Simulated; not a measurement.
**CoC (quartet): PBE, BLYP, r2SCAN, B97M-V, PBE0, B3LYP over vertical spin and charge gaps, def2-QZVPP**

Aim: run CoC (quartet) with these functionals over vertical spin and charge gaps, and hold them against the top wave-function level at the same points.

Program: an electronic-structure code, Gaussian basis. Level of theory: def2-QZVPP, all electrons in the functionals. These are calculated values, not measurements.

To be run: PBE, BLYP, r2SCAN, B97M-V, PBE0, B3LYP, at charge 0, quartet; charge 0, doublet; charge 0, sextet; charge 1, triplet; charge 1, quintet.

### Step 1. What is computed

The geometry is a PBE0/def2-TZVP stationary point (not a proven minimum).

2 atoms, charge 0, spin multiplicity 4.

Atoms are counted from 1 here; the program's logs count them from 0.

Bond lengths: Co1–C2 1.609 Å.

As a file:

```csv
atom,x (Å),y (Å),z (Å)
Co1,0.0000,0.0000,0.0000
C2,0.0000,0.0000,1.6092
```

No dispersion term is added; B97M-V holds VV10 nonlocal correlation. B3LYP takes the VWN-RPA correlation.

The geometry shown and the zero of energy belong to the point charge 0, quartet. The yardstick, UCCSD(T), and other wave-function levels (R restricted, U unrestricted, valence and pair active spaces) come from earlier runs.

### Step 2. PBE, charge 0, quartet

File in.yaml:

```yaml
crystal:
  periodic: [false, false, false]
  atoms:
    - {symbol: Co, position_ang: [0.000000, 0.000000, 0.000000]}
    - {symbol: C, position_ang: [0.000000, 0.000000, 1.609200]}
basis:
  gaussian: {orbitals: "def2-QZVPP.json"}
magnetization: {spin_polarized: true, initial_magnetization: 3}
hamiltonian: {xc: {name: PBE}}
output: {orbitals: {seedname: orbitals}}
```

On the command line:

```
$ dft run in.yaml --threads 2 --pin off --events-out ev --progress --plain --max-ram 16896MiB --backend cuda --devices 0, --max-vram 18GiB
```

The program printed (excerpt; [...] marks lines left out):

```text
Functional definition: PBE
  name "PBE"
  cite "Perdew, Burke & Ernzerhof, Phys. Rev. Lett. 77, 3865 (1996) doi:10.1103/PhysRevLett.77.3865"
  parent pbe
[...]
703 factors; their error is unknown
[...]
mean field -38653.03162273 eV, -1420.4727121696 hartree, gradient 9.4e-6 eV, S^2 3.776552; 12 other end points of the search recorded, 0 dependent functions left out
reference -38653.03166629 eV, -1420.4727137703 hartree; 18, 15 occupied and 139, 142 virtual orbitals, 703 factors
Total energy: -38653.03166629 eV, -1420.4727137703 hartree
```

Wall time 18 s (1 × H100 (card shared with other runs) with 2 threads of AMD EPYC 7R13, shared host); peak host memory 0.85 GiB.

From the report: ⟨S²⟩ of the determinant 3.777 (pure quartet: 3.75).

### Step 3. PBE, charge 0, doublet

in.yaml, as its differences from that of step 2:

```diff
@@ -7,3 +7,3 @@
   gaussian: {orbitals: "def2-QZVPP.json"}
-magnetization: {spin_polarized: true, initial_magnetization: 3}
+magnetization: {spin_polarized: true, initial_magnetization: 1}
 hamiltonian: {xc: {name: PBE}}
```

Same command.

The program printed (excerpt; [...] marks lines left out):

```text
Functional definition: PBE
  name "PBE"
  cite "Perdew, Burke & Ernzerhof, Phys. Rev. Lett. 77, 3865 (1996) doi:10.1103/PhysRevLett.77.3865"
  parent pbe
[...]
703 factors; their error is unknown
[...]
mean field -38653.60748752 eV, -1420.4938748101 hartree, gradient 2.8e-6 eV, S^2 0.755189; 10 other end points of the search recorded, 0 dependent functions left out
reference -38653.60752744 eV, -1420.4938762774 hartree; 17, 16 occupied and 140, 141 virtual orbitals, 703 factors
Total energy: -38653.60752744 eV, -1420.4938762774 hartree
```

Wall time 8 s (1 × H100 (card shared with other runs) with 2 threads of AMD EPYC 7R13, shared host); peak host memory 0.87 GiB.

From the report: ⟨S²⟩ of the determinant 0.755 (pure doublet: 0.75).

From charge 0, quartet: -13.3 kcal/mol.

### Step 4. PBE, charge 0, sextet

in.yaml, as its differences from that of step 3:

```diff
@@ -7,3 +7,3 @@
   gaussian: {orbitals: "def2-QZVPP.json"}
-magnetization: {spin_polarized: true, initial_magnetization: 1}
+magnetization: {spin_polarized: true, initial_magnetization: 5}
 hamiltonian: {xc: {name: PBE}}
```

The command is unchanged.

The program printed (excerpt; [...] marks lines left out):

```text
Functional definition: PBE
  name "PBE"
  cite "Perdew, Burke & Ernzerhof, Phys. Rev. Lett. 77, 3865 (1996) doi:10.1103/PhysRevLett.77.3865"
  parent pbe
[...]
703 factors; their error is unknown
[...]
mean field -38651.18992076 eV, -1420.4050308703 hartree, gradient 2.6e-6 eV, S^2 8.754034; 20 other end points of the search recorded, 0 dependent functions left out
reference -38651.18996640 eV, -1420.4050325479 hartree; 19, 14 occupied and 138, 143 virtual orbitals, 703 factors
Total energy: -38651.18996640 eV, -1420.4050325479 hartree
```

Run time: 15 s. Hardware: 1 × H100 (card shared with other runs) with 2 threads of AMD EPYC 7R13, shared host; peak host memory 0.88 GiB.

From the report: ⟨S²⟩ of the determinant 8.754 (pure sextet: 8.75).

From charge 0, quartet: +42.5 kcal/mol.

### Step 5. PBE, charge 1, triplet

in.yaml, as its differences from that of step 4:

```diff
@@ -7,3 +7,4 @@
   gaussian: {orbitals: "def2-QZVPP.json"}
-magnetization: {spin_polarized: true, initial_magnetization: 5}
+total_charge: 1
+magnetization: {spin_polarized: true, initial_magnetization: 2}
 hamiltonian: {xc: {name: PBE}}
```

Same command.

The program printed (excerpt; [...] marks lines left out):

```text
Functional definition: PBE
  name "PBE"
  cite "Perdew, Burke & Ernzerhof, Phys. Rev. Lett. 77, 3865 (1996) doi:10.1103/PhysRevLett.77.3865"
  parent pbe
[...]
703 factors; their error is unknown
[...]
mean field -38645.25905125 eV, -1420.1870754360 hartree, gradient 1.6e-5 eV, S^2 2.054145; 7 other end points of the search recorded, 0 dependent functions left out
reference -38645.25909299 eV, -1420.1870769698 hartree; 17, 15 occupied and 140, 142 virtual orbitals, 703 factors
Total energy: -38645.25909299 eV, -1420.1870769698 hartree
```

It took 7.5 s on 1 × H100 (card shared with other runs) with 2 threads of AMD EPYC 7R13, shared host; peak host memory 0.83 GiB.

From the report: ⟨S²⟩ of the determinant 2.054 (pure triplet: 2.00).

From charge 0, quartet: +179.2 kcal/mol.

### Step 6. PBE, charge 1, quintet

in.yaml, as its differences from that of step 5:

```diff
@@ -8,3 +8,3 @@
 total_charge: 1
-magnetization: {spin_polarized: true, initial_magnetization: 2}
+magnetization: {spin_polarized: true, initial_magnetization: 4}
 hamiltonian: {xc: {name: PBE}}
```

Launched as before.

The program printed (excerpt; [...] marks lines left out):

```text
Functional definition: PBE
  name "PBE"
  cite "Perdew, Burke & Ernzerhof, Phys. Rev. Lett. 77, 3865 (1996) doi:10.1103/PhysRevLett.77.3865"
  parent pbe
[...]
703 factors; their error is unknown
[...]
mean field -38643.05168708 eV, -1420.1059562990 hartree, gradient 4.1e-6 eV, S^2 6.014160; 14 other end points of the search recorded, 0 dependent functions left out
reference -38643.05173002 eV, -1420.1059578769 hartree; 18, 14 occupied and 139, 143 virtual orbitals, 703 factors
Total energy: -38643.05173002 eV, -1420.1059578769 hartree
```

Run time: 14 s. Hardware: 1 × H100 (card shared with other runs) with 2 threads of AMD EPYC 7R13, shared host; peak host memory 0.86 GiB.

From the report: ⟨S²⟩ of the determinant 6.014 (pure quintet: 6.00).

From charge 0, quartet: +230.1 kcal/mol.

### Step 7. BLYP, charge 0, quartet

File in.yaml:

```yaml
crystal:
  periodic: [false, false, false]
  atoms:
    - {symbol: Co, position_ang: [0.000000, 0.000000, 0.000000]}
    - {symbol: C, position_ang: [0.000000, 0.000000, 1.609200]}
basis:
  gaussian: {orbitals: "def2-QZVPP.json"}
magnetization: {spin_polarized: true, initial_magnetization: 3}
hamiltonian: {xc: {name: BLYP}}
```

The command is unchanged.

The program printed (excerpt; [...] marks lines left out):

```text
Functional definition: BLYP
  name "BLYP"
  cite "Becke, Phys. Rev. A 38, 3098 (1988) doi:10.1103/PhysRevA.38.3098"
  cite "Lee, Yang & Parr, Phys. Rev. B 37, 785 (1988) doi:10.1103/PhysRevB.37.785"
[...]
703 factors; their error is unknown
[...]
mean field -38662.84913795 eV, -1420.8334991992 hartree, gradient 9.7e-6 eV, S^2 3.774272; 9 other end points of the search recorded, 0 dependent functions left out
reference -38662.84938793 eV, -1420.8335083857 hartree; 18, 15 occupied and 139, 142 virtual orbitals, 703 factors
Total energy: -38662.84938793 eV, -1420.8335083857 hartree
```

Run time: 10 s. Hardware: 1 × H100 (card shared with other runs) with 2 threads of AMD EPYC 7R13, shared host; peak host memory 0.85 GiB.

From the report: ⟨S²⟩ of the determinant 3.774 (pure quartet: 3.75).

### Step 8. BLYP, charge 0, doublet

in.yaml, as its differences from that of step 7:

```diff
@@ -7,3 +7,3 @@
   gaussian: {orbitals: "def2-QZVPP.json"}
-magnetization: {spin_polarized: true, initial_magnetization: 3}
+magnetization: {spin_polarized: true, initial_magnetization: 1}
 hamiltonian: {xc: {name: BLYP}}
```

The command is unchanged.

The program printed (excerpt; [...] marks lines left out):

```text
Functional definition: BLYP
  name "BLYP"
  cite "Becke, Phys. Rev. A 38, 3098 (1988) doi:10.1103/PhysRevA.38.3098"
  cite "Lee, Yang & Parr, Phys. Rev. B 37, 785 (1988) doi:10.1103/PhysRevB.37.785"
[...]
703 factors; their error is unknown
[...]
mean field -38663.47242765 eV, -1420.8564046733 hartree, gradient 1.4e-6 eV, S^2 0.754559; 10 other end points of the search recorded, 0 dependent functions left out
reference -38663.47267553 eV, -1420.8564137826 hartree; 17, 16 occupied and 140, 141 virtual orbitals, 703 factors
Total energy: -38663.47267553 eV, -1420.8564137826 hartree
```

It took 8.5 s on 1 × H100 (card shared with other runs) with 2 threads of AMD EPYC 7R13, shared host; peak host memory 0.87 GiB.

From the report: ⟨S²⟩ of the determinant 0.755 (pure doublet: 0.75).

From charge 0, quartet: -14.4 kcal/mol.

### Step 9. BLYP, charge 0, sextet

in.yaml, as its differences from that of step 8:

```diff
@@ -7,3 +7,3 @@
   gaussian: {orbitals: "def2-QZVPP.json"}
-magnetization: {spin_polarized: true, initial_magnetization: 1}
+magnetization: {spin_polarized: true, initial_magnetization: 5}
 hamiltonian: {xc: {name: BLYP}}
```

Launched as before.

The program printed (excerpt; [...] marks lines left out):

```text
Functional definition: BLYP
  name "BLYP"
  cite "Becke, Phys. Rev. A 38, 3098 (1988) doi:10.1103/PhysRevA.38.3098"
  cite "Lee, Yang & Parr, Phys. Rev. B 37, 785 (1988) doi:10.1103/PhysRevB.37.785"
[...]
703 factors; their error is unknown
[...]
mean field -38660.88778795 eV, -1420.7614209160 hartree, gradient 2.9e-6 eV, S^2 8.755278; 16 other end points of the search recorded, 0 dependent functions left out
reference -38660.88803762 eV, -1420.7614300915 hartree; 19, 14 occupied and 138, 143 virtual orbitals, 703 factors
Total energy: -38660.88803762 eV, -1420.7614300915 hartree
```

Wall time 13 s (1 × H100 (card shared with other runs) with 2 threads of AMD EPYC 7R13, shared host); peak host memory 0.87 GiB.

From the report: ⟨S²⟩ of the determinant 8.755 (pure sextet: 8.75).

From charge 0, quartet: +45.2 kcal/mol.

### Step 10. BLYP, charge 1, triplet

in.yaml, as its differences from that of step 9:

```diff
@@ -7,3 +7,4 @@
   gaussian: {orbitals: "def2-QZVPP.json"}
-magnetization: {spin_polarized: true, initial_magnetization: 5}
+total_charge: 1
+magnetization: {spin_polarized: true, initial_magnetization: 2}
 hamiltonian: {xc: {name: BLYP}}
```

Same command.

The program printed (excerpt; [...] marks lines left out):

```text
Functional definition: BLYP
  name "BLYP"
  cite "Becke, Phys. Rev. A 38, 3098 (1988) doi:10.1103/PhysRevA.38.3098"
  cite "Lee, Yang & Parr, Phys. Rev. B 37, 785 (1988) doi:10.1103/PhysRevB.37.785"
[...]
703 factors; their error is unknown
[...]
mean field -38655.17199310 eV, -1420.5513693299 hartree, gradient 1.8e-5 eV, S^2 2.049209; 7 other end points of the search recorded, 0 dependent functions left out
reference -38655.17225566 eV, -1420.5513789785 hartree; 17, 15 occupied and 140, 142 virtual orbitals, 703 factors
Total energy: -38655.17225566 eV, -1420.5513789785 hartree
```

Wall time 5 s (1 × H100 (card shared with other runs) with 2 threads of AMD EPYC 7R13, shared host); peak host memory 0.83 GiB.

From the report: ⟨S²⟩ of the determinant 2.049 (pure triplet: 2.00).

From charge 0, quartet: +177.0 kcal/mol.

### Step 11. BLYP, charge 1, quintet

in.yaml, as its differences from that of step 10:

```diff
@@ -8,3 +8,3 @@
 total_charge: 1
-magnetization: {spin_polarized: true, initial_magnetization: 2}
+magnetization: {spin_polarized: true, initial_magnetization: 4}
 hamiltonian: {xc: {name: BLYP}}
```

The command is unchanged.

The program printed (excerpt; [...] marks lines left out):

```text
Functional definition: BLYP
  name "BLYP"
  cite "Becke, Phys. Rev. A 38, 3098 (1988) doi:10.1103/PhysRevA.38.3098"
  cite "Lee, Yang & Parr, Phys. Rev. B 37, 785 (1988) doi:10.1103/PhysRevB.37.785"
[...]
703 factors; their error is unknown
[...]
mean field -38652.89094125 eV, -1420.4675422205 hartree, gradient 3.4e-6 eV, S^2 6.015491; 7 other end points of the search recorded, 0 dependent functions left out
reference -38652.89120406 eV, -1420.4675518786 hartree; 18, 14 occupied and 139, 143 virtual orbitals, 703 factors
Total energy: -38652.89120406 eV, -1420.4675518786 hartree
```

Run time: 12 s. Hardware: 1 × H100 (card shared with other runs) with 2 threads of AMD EPYC 7R13, shared host; peak host memory 0.84 GiB.

From the report: ⟨S²⟩ of the determinant 6.015 (pure quintet: 6.00).

From charge 0, quartet: +229.6 kcal/mol.

### Step 12. r2SCAN, charge 0, quartet

File in.yaml:

```yaml
crystal:
  periodic: [false, false, false]
  atoms:
    - {symbol: Co, position_ang: [0.000000, 0.000000, 0.000000]}
    - {symbol: C, position_ang: [0.000000, 0.000000, 1.609200]}
basis:
  gaussian: {orbitals: "def2-QZVPP.json"}
magnetization: {spin_polarized: true, initial_magnetization: 3}
hamiltonian: {xc: {name: r2SCAN}}
```

The command is unchanged.

The program printed (excerpt; [...] marks lines left out):

```text
Functional definition: r2SCAN
  name "r2SCAN"
  cite "Furness, Kaplan, Ning, Perdew & Sun, J. Phys. Chem. Lett. 11, 8208 (2020) doi:10.1021/acs.jpclett.0c02405"
  cite "Furness, Kaplan, Ning, Perdew & Sun, J. Phys. Chem. Lett. 11, 9248 (2020) doi:10.1021/acs.jpclett.0c03077"
  parent r2scan
[...]
703 factors; their error is unknown
[...]
mean field -38659.30144317 eV, -1420.7031238207 hartree, gradient 6.1e-6 eV, S^2 3.864647; 7 other end points of the search recorded, 0 dependent functions left out
reference -38659.30146367 eV, -1420.7031245742 hartree; 18, 15 occupied and 139, 142 virtual orbitals, 703 factors
Total energy: -38659.30146367 eV, -1420.7031245742 hartree
```

Run time: 9 s. Hardware: 1 × H100 (card shared with other runs) with 2 threads of AMD EPYC 7R13, shared host; peak host memory 0.86 GiB.

From the report: ⟨S²⟩ of the determinant 3.865 (pure quartet: 3.75).

### Step 13. r2SCAN, charge 0, doublet

in.yaml, as its differences from that of step 12:

```diff
@@ -7,3 +7,3 @@
   gaussian: {orbitals: "def2-QZVPP.json"}
-magnetization: {spin_polarized: true, initial_magnetization: 3}
+magnetization: {spin_polarized: true, initial_magnetization: 1}
 hamiltonian: {xc: {name: r2SCAN}}
```

Same command.

The program printed (excerpt; [...] marks lines left out):

```text
Functional definition: r2SCAN
  name "r2SCAN"
  cite "Furness, Kaplan, Ning, Perdew & Sun, J. Phys. Chem. Lett. 11, 8208 (2020) doi:10.1021/acs.jpclett.0c02405"
  cite "Furness, Kaplan, Ning, Perdew & Sun, J. Phys. Chem. Lett. 11, 9248 (2020) doi:10.1021/acs.jpclett.0c03077"
  parent r2scan
[...]
703 factors; their error is unknown
[...]
mean field -38659.43515367 eV, -1420.7080375910 hartree, gradient 2.7e-6 eV, S^2 1.467847; 35 other end points of the search recorded, 0 dependent functions left out
reference -38659.43517319 eV, -1420.7080383083 hartree; 17, 16 occupied and 140, 141 virtual orbitals, 703 factors
Total energy: -38659.43517319 eV, -1420.7080383083 hartree
```

Wall time 26 s (1 × H100 (card shared with other runs) with 2 threads of AMD EPYC 7R13, shared host); peak host memory 0.88 GiB.

From the report: ⟨S²⟩ of the determinant 1.468 (pure doublet: 0.75). The determinant of r2SCAN (⟨S²⟩ 1.47) is far from a pure spin state, so its energy mixes those of several spin states; that is harmless only where they are near-degenerate.

From charge 0, quartet: -3.1 kcal/mol.

### Step 14. r2SCAN, charge 0, sextet

in.yaml, as its differences from that of step 13:

```diff
@@ -7,3 +7,3 @@
   gaussian: {orbitals: "def2-QZVPP.json"}
-magnetization: {spin_polarized: true, initial_magnetization: 1}
+magnetization: {spin_polarized: true, initial_magnetization: 5}
 hamiltonian: {xc: {name: r2SCAN}}
```

The command is unchanged.

The program printed (excerpt; [...] marks lines left out):

```text
Functional definition: r2SCAN
  name "r2SCAN"
  cite "Furness, Kaplan, Ning, Perdew & Sun, J. Phys. Chem. Lett. 11, 8208 (2020) doi:10.1021/acs.jpclett.0c02405"
  cite "Furness, Kaplan, Ning, Perdew & Sun, J. Phys. Chem. Lett. 11, 9248 (2020) doi:10.1021/acs.jpclett.0c03077"
  parent r2scan
[...]
703 factors; their error is unknown
[...]
mean field -38657.95757872 eV, -1420.6537377131 hartree, gradient 6.7e-6 eV, S^2 8.767531; 6 other end points of the search recorded, 0 dependent functions left out
reference -38657.95760019 eV, -1420.6537385021 hartree; 19, 14 occupied and 138, 143 virtual orbitals, 703 factors
Total energy: -38657.95760019 eV, -1420.6537385021 hartree
```

It took 12 s on 1 × H100 (card shared with other runs) with 2 threads of AMD EPYC 7R13, shared host; peak host memory 0.88 GiB.

From the report: ⟨S²⟩ of the determinant 8.768 (pure sextet: 8.75).

From charge 0, quartet: +31.0 kcal/mol.

### Step 15. r2SCAN, charge 1, triplet

in.yaml, as its differences from that of step 14:

```diff
@@ -7,3 +7,4 @@
   gaussian: {orbitals: "def2-QZVPP.json"}
-magnetization: {spin_polarized: true, initial_magnetization: 5}
+total_charge: 1
+magnetization: {spin_polarized: true, initial_magnetization: 2}
 hamiltonian: {xc: {name: r2SCAN}}
```

The command is unchanged.

The program printed (excerpt; [...] marks lines left out):

```text
Functional definition: r2SCAN
  name "r2SCAN"
  cite "Furness, Kaplan, Ning, Perdew & Sun, J. Phys. Chem. Lett. 11, 8208 (2020) doi:10.1021/acs.jpclett.0c02405"
  cite "Furness, Kaplan, Ning, Perdew & Sun, J. Phys. Chem. Lett. 11, 9248 (2020) doi:10.1021/acs.jpclett.0c03077"
  parent r2scan
[...]
703 factors; their error is unknown
[...]
mean field -38651.44849263 eV, -1420.4145332114 hartree, gradient 6.7e-6 eV, S^2 2.171333; 7 other end points of the search recorded, 0 dependent functions left out
reference -38651.44850745 eV, -1420.4145337561 hartree; 17, 15 occupied and 140, 142 virtual orbitals, 703 factors
Total energy: -38651.44850745 eV, -1420.4145337561 hartree
```

It took 4.8 s on 1 × H100 (card shared with other runs) with 2 threads of AMD EPYC 7R13, shared host; peak host memory 0.86 GiB.

From the report: ⟨S²⟩ of the determinant 2.171 (pure triplet: 2.00).

From charge 0, quartet: +181.1 kcal/mol.

### Step 16. r2SCAN, charge 1, quintet

in.yaml, as its differences from that of step 15:

```diff
@@ -8,3 +8,3 @@
 total_charge: 1
-magnetization: {spin_polarized: true, initial_magnetization: 2}
+magnetization: {spin_polarized: true, initial_magnetization: 4}
 hamiltonian: {xc: {name: r2SCAN}}
```

The command is unchanged.

The program printed (excerpt; [...] marks lines left out):

```text
Functional definition: r2SCAN
  name "r2SCAN"
  cite "Furness, Kaplan, Ning, Perdew & Sun, J. Phys. Chem. Lett. 11, 8208 (2020) doi:10.1021/acs.jpclett.0c02405"
  cite "Furness, Kaplan, Ning, Perdew & Sun, J. Phys. Chem. Lett. 11, 9248 (2020) doi:10.1021/acs.jpclett.0c03077"
  parent r2scan
[...]
703 factors; their error is unknown
[...]
mean field -38649.85903468 eV, -1420.3561217092 hartree, gradient 3.3e-6 eV, S^2 6.013960; 11 other end points of the search recorded, 0 dependent functions left out
reference -38649.85904979 eV, -1420.3561222646 hartree; 18, 14 occupied and 139, 143 virtual orbitals, 703 factors
Total energy: -38649.85904979 eV, -1420.3561222646 hartree
```

Run time: 17 s. Hardware: 1 × H100 (card shared with other runs) with 2 threads of AMD EPYC 7R13, shared host; peak host memory 0.86 GiB.

From the report: ⟨S²⟩ of the determinant 6.014 (pure quintet: 6.00).

From charge 0, quartet: +217.7 kcal/mol.

### Step 17. B97M-V, charge 0, quartet

File in.yaml:

```yaml
crystal:
  periodic: [false, false, false]
  atoms:
    - {symbol: Co, position_ang: [0.000000, 0.000000, 0.000000]}
    - {symbol: C, position_ang: [0.000000, 0.000000, 1.609200]}
basis:
  gaussian: {orbitals: "def2-QZVPP.json"}
magnetization: {spin_polarized: true, initial_magnetization: 3}
hamiltonian: {xc: {name: B97M-V}}
```

The command is unchanged.

The program printed (excerpt; [...] marks lines left out):

```text
Functional definition: B97M-V
  name "B97M-V"
  cite "Mardirossian & Head-Gordon, J. Chem. Phys. 142, 074111 (2015) doi:10.1063/1.4907719"
  cite "Becke, J. Chem. Phys. 107, 8554 (1997) doi:10.1063/1.475007"
  cite "Vydrov & Van Voorhis, J. Chem. Phys. 133, 244103 (2010) doi:10.1063/1.3521275"
  # Of w^i u^j: cxij and so on, Table III.
[...]
  gx(w, u) = cx00 + cx01*u + cx02*u^2 + (cx10 + cx11*u)*w
[...]
  gos(w, u) = cos00 + cos01*u + cos03*u^3 + cos10*w + cos32*w^3*u^2
[...]
      + integral(e_c_pw_mod_opposite_spin*gos(b97_w_opposite, b97_u_opposite)) + vv10(b, c)
703 factors; their error is unknown
[...]
mean field -38651.84676934 eV, -1420.4291696105 hartree, gradient 8.2e-6 eV, S^2 3.858961; 11 other end points of the search recorded, 0 dependent functions left out
reference -38651.84683111 eV, -1420.4291718807 hartree; 18, 15 occupied and 139, 142 virtual orbitals, 703 factors
Total energy: -38651.84683111 eV, -1420.4291718807 hartree
```

It took 14 s on 1 × H100 (card shared with other runs) with 2 threads of AMD EPYC 7R13, shared host; peak host memory 0.92 GiB.

From the report: ⟨S²⟩ of the determinant 3.859 (pure quartet: 3.75).

(Continued in part 2 of 2.)
